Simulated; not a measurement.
# LuRu3C (Pm-3m): equation of state with a fit in Python

Aim: an equation of state with a fit, for LuRu3C (Pm-3m), run from a script.

Computed with an electronic-structure code, driven from Python. Level of theory: DFT r2SCAN, plane waves, PAW.

## 1. Starting point

It takes space group Pm-3m (No. 221, cubic). The conventional cell has a = 4.102 Å, b = 4.102 Å, c = 4.102 Å, α = 90.00°, β = 90.00°, γ = 90.00°. Around Lu (site symmetry m-3m) lie 12 Ru at 2.90 Å. Ru (site symmetry 4/mmm) has 2 C at 2.05 Å as nearest neighbours. C (site symmetry m-3m) is surrounded by 6 Ru at 2.05 Å.

The script holds or builds the structure itself.

## 2. The code

Input file luru3c_eos.py:

```python
# -*- coding: utf-8 -*-
"""Bulk modulus of LuRu3C from an E(V) curve."""

from dataclasses import dataclass

import dft
from ase.eos import EquationOfState
from ase.units import GPa
import numpy as np


@dataclass
class Options:
    tolerance: float = 1e-09
    smearing: str = "Fermi-Dirac"
    sigma: float = 0.1
    kmesh: tuple[int, ...] = (6, 6, 6)


cfg = Options()

VECTORS = np.array([
    [4.102454, 0.0, 0.0],
    [0.0, 4.102454, 0.0],
    [0.0, 0.0, 4.102454],
])
SITES = [
    ("Lu", (0.5, 0.5, 0.5)),
    ("Ru", (0.5, 0.0, 0.0)),
    ("Ru", (0.0, 0.5, 0.0)),
    ("Ru", (0.0, 0.0, 0.5)),
    ("C", (0.0, 0.0, 0.0)),
]


def crystal_on(cell):
    crystal = dft.Crystal(lattice=dft.Lattice.of(cell))
    for symbol, position in SITES:
        crystal = crystal.atom(symbol, position)
    return crystal

# uniform scaling of the cell
volumes, energies = [], []
for scale in np.linspace(0.94, 1.06, 7):
    cell = VECTORS * scale ** (1 / 3)
    calculation = (
        crystal_on(cell).calculation()
        .scf(tolerance=cfg.tolerance)
        .occupations(cfg.smearing, width=cfg.sigma)  # smearing steadies the SCF of a metal
        .functional(dft.Functional.R2SCAN)
        .basis(45 * dft.Ry)
        .kpoints(*cfg.kmesh)  # the mesh must be finer for metals
    )
    data = calculation.run(threads=1).report
    volumes.append(abs(np.linalg.det(cell)) / len(SITES))
    energies.append(data["free_energy_ev"] / len(SITES))
    print(f"V = {volumes[-1]:8.4f} A^3/atom  F = {energies[-1]:.5f} eV/atom")

eos = EquationOfState(volumes, energies, eos="murnaghan")
v0, e0, bulk = eos.fit()
print(f"V0 = {v0:.4f} A^3/atom, E0 = {e0:.5f} eV/atom, B = {bulk / GPa:.1f} GPa")
eos.plot("eos.png")
```

## 3. What the engine is handed

The engine receives this input (first run):

```yaml
crystal:
  lattice:
    - [4.01870695004459, 0.0, 0.0]
    - [0.0, 4.01870695004459, 0.0]
    - [0.0, 0.0, 4.01870695004459]
  atoms:
    - { symbol: Lu, position: [0.5, 0.5, 0.5] }
    - { symbol: Ru, position: [0.5, 0.0, 0.0] }
    - { symbol: Ru, position: [0.0, 0.5, 0.0] }
    - { symbol: Ru, position: [0.0, 0.0, 0.5] }
    - { symbol: C, position: [0.0, 0.0, 0.0] }
basis:
  ecutwfc: 612.25619053473
kpoints:
  mp_grid:
    grid: [6, 6, 6]
hamiltonian:
  xc: r2scan
scf:
  convergence:
    dr2_threshold: 1.0e-09
  occupations:
    method: fermi_dirac
    width: 0.1
```

## 4. Launch

Started as:

```bash
python luru3c_eos.py
```

The program printed:

```text
V =  12.9804 A^3/atom  F = -6533.74702 eV/atom
V =  13.2566 A^3/atom  F = -6533.77253 eV/atom
V =  13.5328 A^3/atom  F = -6533.78754 eV/atom
V =  13.8090 A^3/atom  F = -6533.79315 eV/atom
V =  14.0851 A^3/atom  F = -6533.79033 eV/atom
V =  14.3613 A^3/atom  F = -6533.77995 eV/atom
V =  14.6375 A^3/atom  F = -6533.76279 eV/atom
V0 = 13.8501 A^3/atom, E0 = -6533.79324 eV/atom, B = 240.7 GPa
```

It took 97 s on 1 thread of Arm Neoverse V2, shared host; peak memory 0.64 GiB.

## 5. Inputs of later runs

The engine's inputs for some of the other runs:

Run 2, against run 1:

```diff
@@ -3,3 +3,3 @@
-    - [4.01870695004459, 0.0, 0.0]
-    - [0.0, 4.01870695004459, 0.0]
-    - [0.0, 0.0, 4.01870695004459]
+    - [4.047008635674134, 0.0, 0.0]
+    - [0.0, 4.047008635674134, 0.0]
+    - [0.0, 0.0, 4.047008635674134]
```

Run 5, against run 1:

```diff
@@ -3,3 +3,3 @@
-    - [4.01870695004459, 0.0, 0.0]
-    - [0.0, 4.01870695004459, 0.0]
-    - [0.0, 0.0, 4.01870695004459]
+    - [4.129623361325724, 0.0, 0.0]
+    - [0.0, 4.129623361325724, 0.0]
+    - [0.0, 0.0, 4.129623361325724]
```

Run 7, against run 1:

```diff
@@ -3,3 +3,3 @@
-    - [4.01870695004459, 0.0, 0.0]
-    - [0.0, 4.01870695004459, 0.0]
-    - [0.0, 0.0, 4.01870695004459]
+    - [4.182914701797311, 0.0, 0.0]
+    - [0.0, 4.182914701797311, 0.0]
+    - [0.0, 0.0, 4.182914701797311]
```

## 6. What each run gave

From the records of these 7 runs:

```
run  volume (Å³/atom)  energy from run 4 (meV/atom)  SCF cycles  CPU time (s)
  1            12.980                         46.13          11            13
  2            13.257                         20.63          12            14
  3            13.533                          5.61          11            13
  4            13.809                          0.00          11            13
  5            14.085                          2.82          11            13
  6            14.361                         13.21          11            14
  7            14.638                         30.37          11            14
```

Energies are free energies F = E - TS of the smeared occupations. 

## 7. Summary of results

```
                      quantity           value
                 runs compared               7
               range of energy  46.13 meV/atom
lowest point, volume (Å³/atom)          13.809
      equilibrium volume (fit)   13.85 Å³/atom
            bulk modulus (fit)         241 GPa
```

A third-order Birch-Murnaghan fit through the 7 points (the script's own form differs a little) has its minimum at 13.85 Å³ an atom, 0.3 % above the typed cell, with a bulk modulus of 241 GPa and dB/dP = 4.5. From that minimum the energy rises by 46.2 meV an atom on the compressed side and 30.5 meV on the expanded side. Notes:
- The run is spin-unpolarised.
- The mesh is modest for a metal, so energies can be off by several to tens of meV an atom and pressures by half a GPa or more; differences at equal mesh fare better.
- This cell is a computed structure, which may not be the phase found in nature.
